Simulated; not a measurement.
This script for densities of the highest filled and lowest empty bands of GeTe2Pb, space group P4/mmm with the program through its Python package holds a mistake.

`run_partial.py`
```python
"""Where the band-edge states of GeTe2Pb lie."""

import itertools

import dft as az
from ase import Atoms
import numpy as np

MESH = (4, 4, 3)
FUNCTIONAL = "pbesol"
MAX_ITERATIONS = 55
SMEARING = "fixed"


def main() -> None:
    atoms = Atoms(
        ["Ge", "Te", "Te", "Pb"],
        scaled_positions=[
            [0.0, 0.0, 0.0],
            [0.0, 0.0, 0.5],
            [0.5, 0.5, 0.0],
            [0.0, 0.0, 0.0],
        ],
        cell=[
            [4.481614, 0.0, 0.0],
            [0.0, 4.481614, 0.0],
            [0.0, 0.0, 6.341962],
        ],
        pbc=True,
    )
    gete2pb = az.Crystal.from_ase(atoms)

    base = (
        gete2pb.calculation()
        .kpoints(mesh=MESH)
        .functional(FUNCTIONAL)
        .basis(17 * az.Ha)
        .scf(max_iterations=MAX_ITERATIONS)
        .occupations(SMEARING)
        .band_densities([("v1", "v1"), ("c1", "c1")])
    )
    history = []
    done = base.session().plan().execute(on_event=lambda event: history.append(event["data"]["dr2_ev"]) if event["event"] == "scf_iter" else None)
    summary = done.report
    print("density residual by iteration (eV):", " ".join(f"{value:.1e}" for value in history[:40]))
    # share of each window within a sphere about each atom, summed on the grid
    cell = np.asarray(done.lattice.cell_ang)
    for names, window in zip([("v1", "v1"), ("c1", "c1")], done.band_densities().windows):
        density = window.outcome.density
        rho = density.channels[0].density_e_per_ang3
        axes = density.fft_grid_basis @ cell
        points = np.stack(np.meshgrid(*(np.arange(n) / n for n in rho.shape), indexing="ij"), axis=-1)
        print("bands", names, "electrons", np.round(window.outcome.n_electrons, 3), "peak", round(float(rho.max()), 3), "e/A^3")
        for index, site in enumerate(done.lattice.sites):
            offset = points - np.asarray(site.position_ang) @ np.linalg.inv(axes)
            offset -= np.round(offset)
            distance = np.min([np.linalg.norm((offset + image) @ axes, axis=-1) for image in itertools.product((-1, 0, 1), repeat=3)], axis=0)
            print(f"   {index} {site.symbol:2s} {100 * rho[distance < 1.2].sum() / rho.sum():5.1f} % within 1.2 A")


if __name__ == "__main__":
    main()
```

Output of `python run_partial.py`:
```text
Traceback (most recent call last):
  File "run_partial.py", line 62, in <module>
    main()
    ~~~~^^
  File "run_partial.py", line 43, in main
    done = base.session().plan().execute(on_event=lambda event: history.append(event["data"]["dr2_ev"]) if event["event"] == "scf_iter" else None)
           ~~~~~~~~~~~~^^
  ...
dft.RefusalError: atoms 0 (Ge) and 3 (Pb) coincide: fractional positions [0.0, 0.0, 0.0] and [0.0, 0.0, 0.0] are 0.00e0 Å apart, within the symmetry tolerance 1e-5 (fractional) on every axis — remove the duplicate or separate the sites (indices count the expanded atom list at the failing check: the typed cell's during the `space_group:` round-trip, otherwise the final one with `supercell:` and `defects:` applied)
```
(Library frames cut from the traceback.)

Why does it end like this?

The fault: two atoms stand on one site, or all but. The correction:

```diff
--- before
+++ after
@@ -21,3 +21,3 @@
             [0.5, 0.5, 0.0],
-            [0.0, 0.0, 0.0],
+            [0.5, 0.5, 0.5],
         ],
```

After the fix:

```console
$ python run_partial.py
density residual by iteration (eV): 9.5e-03 2.2e-03 9.1e-05 2.3e-05 3.2e-06 2.6e-07 1.5e-08
bands ('v1', 'v1') electrons [2.] peak 0.109 e/A^3
   0 Ge   3.8 % within 1.2 A
   1 Te  15.2 % within 1.2 A
   2 Te  16.8 % within 1.2 A
   3 Pb   9.5 % within 1.2 A
bands ('c1', 'c1') electrons [2.] peak 0.117 e/A^3
   0 Ge  27.1 % within 1.2 A
   1 Te   6.6 % within 1.2 A
   2 Te   4.9 % within 1.2 A
   3 Pb   3.7 % within 1.2 A
```

Reading the output:
- Spin-orbit coupling, which matters for elements this heavy, is left out.
- This cell is a computed structure, which may not be the phase found in nature.
- The windows are summed over all k-points with every state counted as full, the empty ones too; where a window cuts a degenerate level its bands share the weight. Values near the nuclei depend on the potentials. Spheres that overlap count density twice, so shares are no populations.
- Timing: 4.6 s on 1 thread of Arm Neoverse V1, on a shared host, peak memory 0.45 GiB.

(Lines on the test bed's own set-up are left out of the output.)
